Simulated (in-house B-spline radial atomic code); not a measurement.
# Au⁷⁺: excited configurations

How much energy does it take to promote electrons of Au⁷⁺ to other shells? Each configuration is solved by itself and compared with the reference.

The numbers are computed with in-house B-spline radial atomic code version 1 (Dirac-Hartree-Fock, average of configuration, Fermi nucleus, basis-set limit), except any that are marked as measured or tabulated.

## (1) Starting point

| Property | Result |
| --- | --- |
| element | gold (Z = 79) |
| charge | +7 |
| electrons | 72 |
| configuration | [Xe] 4f14 5d4 |
| Hamiltonian | Dirac-Coulomb |
| nucleus | Fermi, rms radius 5.437 fm |

The outer shells:

[Xe] 4f14 5d4
```
[Xe] core
4f [↑↓][↑↓][↑↓][↑↓][↑↓][↑↓][↑↓]
5d [↑ ][↑ ][↑ ][↑ ][  ]
```

The boxes draw the filling by Hund's rule, which heavy ions in jj coupling don't follow; these runs average over all states of the configuration.

The run's settings:

```ini
Z = 79
electrons = 72.0
configuration = [Xe] 4f14 5d4
hamiltonian = dirac
method = hf
spin_polarised = False
nucleus = fermi
rms_radius = 5.4371
mass_number = 197
atomic_mass = 196.966570103
speed_of_light = 137.035999084
```

The reference is known from an earlier run: -19023.203843 hartree in all. Up to eight levels, counted from the top:

```tsv
orbital	occupation	energy (eV)	<r> (bohr)
4d5/2	6	-467.83	0.4620
5s1/2	2	-232.79	0.9188
4f5/2	6	-214.61	0.4886
4f7/2	8	-210.62	0.4952
5p1/2	2	-189.60	0.9776
5p3/2	4	-170.97	1.053
5d3/2	1.6	-112.58	1.249
5d5/2	2.4	-110.24	1.278
```

## (2) Configuration [Xe] 4f14 5d3 7d1

Settings: those of step 1 with these lines changed.

```diff
@@ -2,3 +2,3 @@
 electrons = 72.0
-configuration = [Xe] 4f14 5d4
+configuration = [Xe] 4f14 5d3 7d1
 hamiltonian = dirac
```

Main fields of the result record, rounded:

```text
{
  "status": "converged",
  "iterations": 10,
  "energy [hartree]": {"total": -19020.4102407, "kinetic": 21832.0659902, "nuclear": -47582.4798649, "coulomb": 7082.28921131, "exact_exchange": -352.285577306},
  "breit [hartree]": {"gaunt": 24.24001, "retardation": -2.570202, "frequency_dependence": -0.4663747},
  "qed [hartree]": {"self_energy": 18.07364, "uehling": -3.662004, "wichmann_kroll": 0.1600192},
  "recoil [hartree]": 0.03205389,
  "total_with_corrections [hartree]": -18984.6030982,
  "orbitals [hartree, bohr; first row names the columns]": [
    ["name", "occ", "eps", "<r>"],
    ["1s1/2", 2.0, -2990.6962, 0.016867],
    ["2s1/2", 2.0, -536.77222, 0.070423],
    ["2p1/2", 2.0, -513.86371, 0.058057],
    ["2p3/2", 4.0, -446.28949, 0.066566],
    ["3s1/2", 2.0, -132.63539, 0.18294],
    ["3p1/2", 2.0, -122.39758, 0.17349],
    ["3p3/2", 4.0, -107.27836, 0.189],
    ["3d3/2", 4.0, -90.50518, 0.16493],
    ["3d5/2", 6.0, -87.286522, 0.16967],
    ["4s1/2", 2.0, -33.653641, 0.40677],
    ["4p1/2", 2.0, -29.249321, 0.40972],
    ["4p3/2", 4.0, -25.578921, 0.44182],
    ["4d3/2", 4.0, -18.362453, 0.45107],
    ["4d5/2", 6.0, -17.669759, 0.46193],
    ["5s1/2", 2.0, -8.9881771, 0.91348],
    ["5p1/2", 2.0, -7.380157, 0.96959],
    ["5p3/2", 4.0, -6.6821083, 1.0423],
    ["4f5/2", 6.0, -8.3640409, 0.48767],
    ["4f7/2", 8.0, -8.2172565, 0.49412],
    ["5d3/2", 1.2, -4.5276238, 1.2219],
    ["5d5/2", 1.8, -4.4374213, 1.2483],
    ["7d3/2", 0.4, -1.2742355, 4.4272],
    ["7d5/2", 0.6, -1.2624518, 4.4717]
  ],
  "sum_r [bohr^k]": {"-1": 602.3553, "1": 34.66127, "2": 44.90908},
  "energy_minus_base [hartree]": 2.79360222,
  "energy_minus_base_with_corrections [hartree]": 2.79359308
}
```

Wall time 1.7 s (1 thread, shared host).

energy_minus_base is the energy less that of the reference run.

## (3) [Kr] 4d10 4f14 5s2 5p5 5d4 8g1

Settings: those of step 2 with these lines changed.

```diff
@@ -2,3 +2,3 @@
 electrons = 72.0
-configuration = [Xe] 4f14 5d3 7d1
+configuration = [Kr] 4d10 4f14 5s2 5p5 5d4 8g1
 hamiltonian = dirac
```

Main fields:

```text
{
  "status": "converged",
  "iterations": 10,
  "energy [hartree]": {"total": -19017.2484033, "kinetic": 21828.1103651, "nuclear": -47557.6588067, "coulomb": 7063.69262376, "exact_exchange": -351.392585433},
  "breit [hartree]": {"gaunt": 24.23056, "retardation": -2.568799, "frequency_dependence": -0.465911},
  "qed [hartree]": {"self_energy": 18.07271, "uehling": -3.661976, "wichmann_kroll": 0.1600169},
  "recoil [hartree]": 0.03205181,
  "total_with_corrections [hartree]": -18981.4497568,
  "orbitals [hartree, bohr; first row names the columns]": [
    ["name", "occ", "eps", "<r>"],
    ["1s1/2", 2.0, -2990.9998, 0.016867],
    ["2s1/2", 2.0, -537.04502, 0.070422],
    ["2p1/2", 2.0, -514.13962, 0.058057],
    ["2p3/2", 4.0, -446.56258, 0.066566],
    ["3s1/2", 2.0, -132.8963, 0.18294],
    ["3p1/2", 2.0, -122.65703, 0.1735],
    ["3p3/2", 4.0, -107.53784, 0.18901],
    ["3d3/2", 4.0, -90.769135, 0.16492],
    ["3d5/2", 6.0, -87.550328, 0.16966],
    ["4s1/2", 2.0, -33.908027, 0.40676],
    ["4p1/2", 2.0, -29.501653, 0.41003],
    ["4p3/2", 4.0, -25.830581, 0.44222],
    ["4d3/2", 4.0, -18.621701, 0.45074],
    ["4d5/2", 6.0, -17.928958, 0.4616],
    ["4f5/2", 6.0, -8.6193881, 0.4868],
    ["4f7/2", 8.0, -8.4727338, 0.49321],
    ["5s1/2", 2.0, -9.1437805, 0.91095],
    ["5p1/2", 1.6667, -7.5999046, 0.96636],
    ["5p3/2", 3.3333, -6.9009186, 1.0379],
    ["5d3/2", 1.6, -4.6874147, 1.2173],
    ["5d5/2", 2.4, -4.5938893, 1.2434],
    ["8g7/2", 0.44444, -0.50980105, 10.459],
    ["8g9/2", 0.55556, -0.50993447, 10.455]
  ],
  "sum_r [bohr^k]": {"-1": 602.0411, "1": 40.82596, "2": 147.3924},
  "energy_minus_base [hartree]": 5.95543967,
  "energy_minus_base_with_corrections [hartree]": 5.94693441
}
```

It took 2.1 s on 1 thread, shared host.

Radial density 4πr²n(r) and radial functions P(r) = rR(r):

```tsv
r (bohr)	4πr²n	5p3/2	5d5/2	8g9/2
0.00246	36.80	0.0079	0.0001	0.0000
0.00408	65.17	0.0195	0.0003	0.0000
0.00677	97.89	0.0461	0.0014	0.0000
0.0112	114.5	0.1006	0.0055	0.0000
0.0186	103.8	0.1941	0.0202	0.0000
0.0309	112.9	0.2930	0.0661	0.0000
0.0512	146.9	0.2495	0.1752	0.0000
0.0848	117.0	-0.1107	0.3268	0.0001
0.141	137.0	-0.4295	0.2825	0.0005
0.233	81.41	0.1432	-0.2168	0.0023
0.387	89.25	0.5973	-0.5072	0.0096
0.641	35.78	-0.5648	0.2866	0.0336
1.06	14.96	-1.1334	1.0327	0.1045
1.76	2.164	-0.3669	0.6041	0.2252
2.92	0.02435	-0.0185	0.0764	0.0353
4.84	0.03022	-0.0001	0.0009	-0.1736
8.03	0.03979	0.0000	0.0000	0.1992
13.3	0.1296	0.0000	0.0000	-0.3599
22.1	5.105e-05	0.0000	0.0000	-0.0071
36.6	6.428e-14	0.0000	0.0000	0.0000
```

On the record's full grid the radial density has clear maxima near r = 0.011, 0.051, 0.14, 0.39, 3.8, 6.2, 13 bohr.

X-ray form factor of the spherical density:

```tsv
sinθ/λ (1/Å)	f (electrons)
0	72.000
0.1	69.414
0.2	64.929
0.3	59.038
0.4	52.914
0.6	42.448
0.8	34.571
1	28.466
1.4	20.275
1.8	16.084
2.5	12.157
4	6.483
6	4.245
```

## (4) [Kr] 4d9 4f14 5s2 5p6 5d4 8f1

Settings: those of step 3 with these lines changed.

```diff
@@ -2,3 +2,3 @@
 electrons = 72.0
-configuration = [Kr] 4d10 4f14 5s2 5p5 5d4 8g1
+configuration = [Kr] 4d9 4f14 5s2 5p6 5d4 8f1
 hamiltonian = dirac
```

Main fields:

```text
{
  "status": "converged",
  "iterations": 10,
  "energy [hartree]": {"total": -19006.727116, "kinetic": 21818.776842, "nuclear": -47508.7080403, "coulomb": 7032.5031783, "exact_exchange": -349.299096031},
  "breit [hartree]": {"gaunt": 24.22289, "retardation": -2.567746, "frequency_dependence": -0.4666228},
  "qed [hartree]": {"self_energy": 18.0762, "uehling": -3.662479, "wichmann_kroll": 0.16004},
  "recoil [hartree]": 0.03207571,
  "total_with_corrections [hartree]": -18970.9327576,
  "orbitals [hartree, bohr; first row names the columns]": [
    ["name", "occ", "eps", "<r>"],
    ["1s1/2", 2.0, -2991.6489, 0.016867],
    ["2s1/2", 2.0, -537.70815, 0.070418],
    ["2p1/2", 2.0, -514.80697, 0.058053],
    ["2p3/2", 4.0, -447.22625, 0.06656],
    ["3s1/2", 2.0, -133.46126, 0.18289],
    ["3p1/2", 2.0, -123.23056, 0.17344],
    ["3p3/2", 4.0, -108.10165, 0.18893],
    ["3d3/2", 4.0, -91.340251, 0.16503],
    ["3d5/2", 6.0, -88.118618, 0.16978],
    ["4s1/2", 2.0, -34.304775, 0.40569],
    ["4p1/2", 2.0, -29.874954, 0.40842],
    ["4p3/2", 4.0, -26.178923, 0.44017],
    ["4d3/2", 3.6, -19.023758, 0.4479],
    ["4d5/2", 5.4, -18.324788, 0.45846],
    ["4f5/2", 6.0, -8.9713561, 0.47966],
    ["4f7/2", 8.0, -8.8212889, 0.48567],
    ["5s1/2", 2.0, -9.3383553, 0.9028],
    ["5p1/2", 2.0, -7.712891, 0.95629],
    ["5p3/2", 4.0, -6.9870009, 1.0271],
    ["5d3/2", 1.6, -4.7543151, 1.1982],
    ["5d5/2", 2.4, -4.6570675, 1.2244],
    ["8f5/2", 0.42857, -0.68052105, 8.088],
    ["8f7/2", 0.57143, -0.67919761, 8.1066]
  ],
  "sum_r [bohr^k]": {"-1": 601.4215, "1": 38.72535, "2": 97.55297},
  "energy_minus_base [hartree]": 16.4767269,
  "energy_minus_base_with_corrections [hartree]": 16.4639337
}
```

It took 1.8 s on 1 thread, shared host.

## (5) Configuration [Kr] 4d10 4f14 5s2 5p5 5d4 8d1

Settings: those of step 4 with these lines changed.

```diff
@@ -2,3 +2,3 @@
 electrons = 72.0
-configuration = [Kr] 4d9 4f14 5s2 5p6 5d4 8f1
+configuration = [Kr] 4d10 4f14 5s2 5p5 5d4 8d1
 hamiltonian = dirac
```

Main fields:

```text
{
  "status": "converged",
  "iterations": 10,
  "energy [hartree]": {"total": -19017.6167414, "kinetic": 21828.4764126, "nuclear": -47562.9792905, "coulomb": 7068.29003535, "exact_exchange": -351.403898902},
  "breit [hartree]": {"gaunt": 24.23074, "retardation": -2.568833, "frequency_dependence": -0.4659086},
  "qed [hartree]": {"self_energy": 18.07268, "uehling": -3.661971, "wichmann_kroll": 0.1600167},
  "recoil [hartree]": 0.03205247,
  "total_with_corrections [hartree]": -18981.817962,
  "orbitals [hartree, bohr; first row names the columns]": [
    ["name", "occ", "eps", "<r>"],
    ["1s1/2", 2.0, -2990.9323, 0.016867],
    ["2s1/2", 2.0, -536.97769, 0.070422],
    ["2p1/2", 2.0, -514.07221, 0.058057],
    ["2p3/2", 4.0, -446.49524, 0.066566],
    ["3s1/2", 2.0, -132.83023, 0.18294],
    ["3p1/2", 2.0, -122.59088, 0.1735],
    ["3p3/2", 4.0, -107.47182, 0.18901],
    ["3d3/2", 4.0, -90.70293, 0.16492],
    ["3d5/2", 6.0, -87.484167, 0.16967],
    ["4s1/2", 2.0, -33.843266, 0.40677],
    ["4p1/2", 2.0, -29.43694, 0.41003],
    ["4p3/2", 4.0, -25.766005, 0.44223],
    ["4d3/2", 4.0, -18.557293, 0.45076],
    ["4d5/2", 6.0, -17.864605, 0.46161],
    ["4f5/2", 6.0, -8.5550271, 0.48688],
    ["4f7/2", 8.0, -8.4084019, 0.49329],
    ["5s1/2", 2.0, -9.0826773, 0.91111],
    ["5p1/2", 1.6667, -7.5392902, 0.96655],
    ["5p3/2", 3.3333, -6.8407403, 1.0382],
    ["5d3/2", 1.6, -4.6282629, 1.2175],
    ["5d5/2", 2.4, -4.5348807, 1.2436],
    ["8d3/2", 0.4, -0.88230589, 6.5004],
    ["8d5/2", 0.6, -0.87557911, 6.5529]
  ],
  "sum_r [bohr^k]": {"-1": 602.1085, "1": 36.90464, "2": 70.88371},
  "energy_minus_base [hartree]": 5.58710154,
  "energy_minus_base_with_corrections [hartree]": 5.57872925
}
```

Wall time 1.8 s (1 thread, shared host).

## (6) Configuration [Xe] 4f13 5d4 6d1

Settings: those of step 5 with these lines changed.

```diff
@@ -2,3 +2,3 @@
 electrons = 72.0
-configuration = [Kr] 4d10 4f14 5s2 5p5 5d4 8d1
+configuration = [Xe] 4f13 5d4 6d1
 hamiltonian = dirac
```

Main fields:

```text
{
  "status": "converged",
  "iterations": 10,
  "energy [hartree]": {"total": -19017.7312686, "kinetic": 21830.3723437, "nuclear": -47553.9125559, "coulomb": 7056.14772528, "exact_exchange": -350.338781575},
  "breit [hartree]": {"gaunt": 24.24995, "retardation": -2.572058, "frequency_dependence": -0.4666215},
  "qed [hartree]": {"self_energy": 18.07569, "uehling": -3.662267, "wichmann_kroll": 0.1600308},
  "recoil [hartree]": 0.03207046,
  "total_with_corrections [hartree]": -18981.9144772,
  "orbitals [hartree, bohr; first row names the columns]": [
    ["name", "occ", "eps", "<r>"],
    ["1s1/2", 2.0, -2991.0694, 0.016867],
    ["2s1/2", 2.0, -537.19528, 0.070427],
    ["2p1/2", 2.0, -514.27532, 0.058061],
    ["2p3/2", 4.0, -446.70976, 0.066571],
    ["3s1/2", 2.0, -133.13141, 0.18294],
    ["3p1/2", 2.0, -122.88804, 0.1735],
    ["3p3/2", 4.0, -107.77154, 0.189],
    ["3d3/2", 4.0, -90.987464, 0.16492],
    ["3d5/2", 6.0, -87.771055, 0.16966],
    ["4s1/2", 2.0, -34.056364, 0.40576],
    ["4p1/2", 2.0, -29.643072, 0.40849],
    ["4p3/2", 4.0, -25.945983, 0.44022],
    ["4d3/2", 4.0, -18.70714, 0.44853],
    ["4d5/2", 6.0, -18.006998, 0.45916],
    ["5s1/2", 2.0, -9.083492, 0.90385],
    ["5p1/2", 2.0, -7.460932, 0.95761],
    ["5p3/2", 4.0, -6.7381725, 1.0288],
    ["4f5/2", 5.5714, -8.7274126, 0.47977],
    ["4f7/2", 7.4286, -8.5775257, 0.48581],
    ["5d3/2", 1.6, -4.5140185, 1.1984],
    ["5d5/2", 2.4, -4.4177728, 1.2246],
    ["6d3/2", 0.4, -2.0538414, 2.6775],
    ["6d5/2", 0.6, -2.0293147, 2.7142]
  ],
  "sum_r [bohr^k]": {"-1": 601.9937, "1": 33.31798, "2": 31.63339},
  "energy_minus_base [hartree]": 5.4725744,
  "energy_minus_base_with_corrections [hartree]": 5.48221401
}
```

Run time: 1.6 s. Hardware: 1 thread, shared host.

## (7) Run with [Xe] 4f13 5d4 8s1

Settings: those of step 6 with these lines changed.

```diff
@@ -2,3 +2,3 @@
 electrons = 72.0
-configuration = [Xe] 4f13 5d4 6d1
+configuration = [Xe] 4f13 5d4 8s1
 hamiltonian = dirac
```

Main fields:

```text
{
  "status": "converged",
  "iterations": 10,
  "energy [hartree]": {"total": -19016.8799614, "kinetic": 21829.6576878, "nuclear": -47539.3955995, "coulomb": 7043.15143932, "exact_exchange": -350.293489044},
  "breit [hartree]": {"gaunt": 24.24994, "retardation": -2.572014, "frequency_dependence": -0.466619},
  "qed [hartree]": {"self_energy": 18.0764, "uehling": -3.662406, "wichmann_kroll": 0.1600366},
  "recoil [hartree]": 0.0320689,
  "total_with_corrections [hartree]": -18981.0625541,
  "orbitals [hartree, bohr; first row names the columns]": [
    ["name", "occ", "eps", "<r>"],
    ["1s1/2", 2.0, -2991.257, 0.016867],
    ["2s1/2", 2.0, -537.38447, 0.070427],
    ["2p1/2", 2.0, -514.46412, 0.058061],
    ["2p3/2", 4.0, -446.89855, 0.066571],
    ["3s1/2", 2.0, -133.3182, 0.18294],
    ["3p1/2", 2.0, -123.07456, 0.1735],
    ["3p3/2", 4.0, -107.95776, 0.189],
    ["3d3/2", 4.0, -91.173915, 0.16492],
    ["3d5/2", 6.0, -87.957414, 0.16966],
    ["4s1/2", 2.0, -34.240683, 0.40574],
    ["4p1/2", 2.0, -29.826503, 0.40848],
    ["4p3/2", 4.0, -26.1292, 0.4402],
    ["4d3/2", 4.0, -18.889602, 0.44851],
    ["4d5/2", 6.0, -18.189363, 0.45914],
    ["5s1/2", 2.0, -9.2592687, 0.90316],
    ["5p1/2", 2.0, -7.6335024, 0.957],
    ["5p3/2", 4.0, -6.909335, 1.028],
    ["4f5/2", 5.5714, -8.9099316, 0.47961],
    ["4f7/2", 7.4286, -8.7599904, 0.48564],
    ["5d3/2", 1.6, -4.6802372, 1.1989],
    ["5d5/2", 2.4, -4.5833864, 1.2251],
    ["8s1/2", 1.0, -1.1875535, 5.1028]
  ],
  "sum_r [bohr^k]": {"-1": 601.8099, "1": 35.7147, "2": 52.48001},
  "energy_minus_base [hartree]": 6.32388152,
  "energy_minus_base_with_corrections [hartree]": 6.33413712
}
```

Run time: 1.6 s. Hardware: 1 thread, shared host.

## (8) The excitation energies

| net move | configuration | energy above the reference (eV) | with Breit, QED, recoil (eV) | largest <r> (bohr) |
| --- | --- | --- | --- | --- |
| 5d → 7d | [Xe] 4f14 5d3 7d1 | 76.018 | 76.018 | 4.47 |
| 4f → 6d | [Xe] 4f13 5d4 6d1 | 148.92 | 149.18 | 2.71 |
| 5p → 8d | [Kr] 4d10 4f14 5s2 5p5 5d4 8d1 | 152.03 | 151.80 | 6.55 |
| 5p → 8g | [Kr] 4d10 4f14 5s2 5p5 5d4 8g1 | 162.06 | 161.82 | 10.5 |
| 4f → 8s | [Xe] 4f13 5d4 8s1 | 172.08 | 172.36 | 5.10 |
| 4d → 8f | [Kr] 4d9 4f14 5s2 5p6 5d4 8f1 | 448.35 | 448.01 | 8.11 |

Quantum defects of the promoted electron, δ = n − ζ/√(−2ε) with ζ = 8 and ε its orbital energy in hartree:

| promotion | δ |
| --- | --- |
| 5d → 7d | 1.975 |
| 4f → 6d | 2.039 |
| 5p → 8d | 1.964 |
| 5p → 8g | 0.078 |
| 4f → 8s | 2.809 |
| 4d → 8f | 1.139 |

At the bottom stands 5d → 7d (76.018 eV), at the top 4d → 8f (448.35 eV). 5 of them lie more than 2 % above the ionisation threshold that Koopmans' theorem gives (110.24 eV), where such states can decay by emitting an electron. Of those tabulated, the defect is largest for 8s (2.81) and least for 8g (0.08): low angular momentum penetrates the core, high angular momentum stays outside it. Two partly filled shells share a symmetry and can mix in the average, which may lower the energy, for: 5d → 7d; 4f → 6d; 5p → 8d; 4d → 8f. These are averages over configurations, without correlation, not spectroscopic levels.
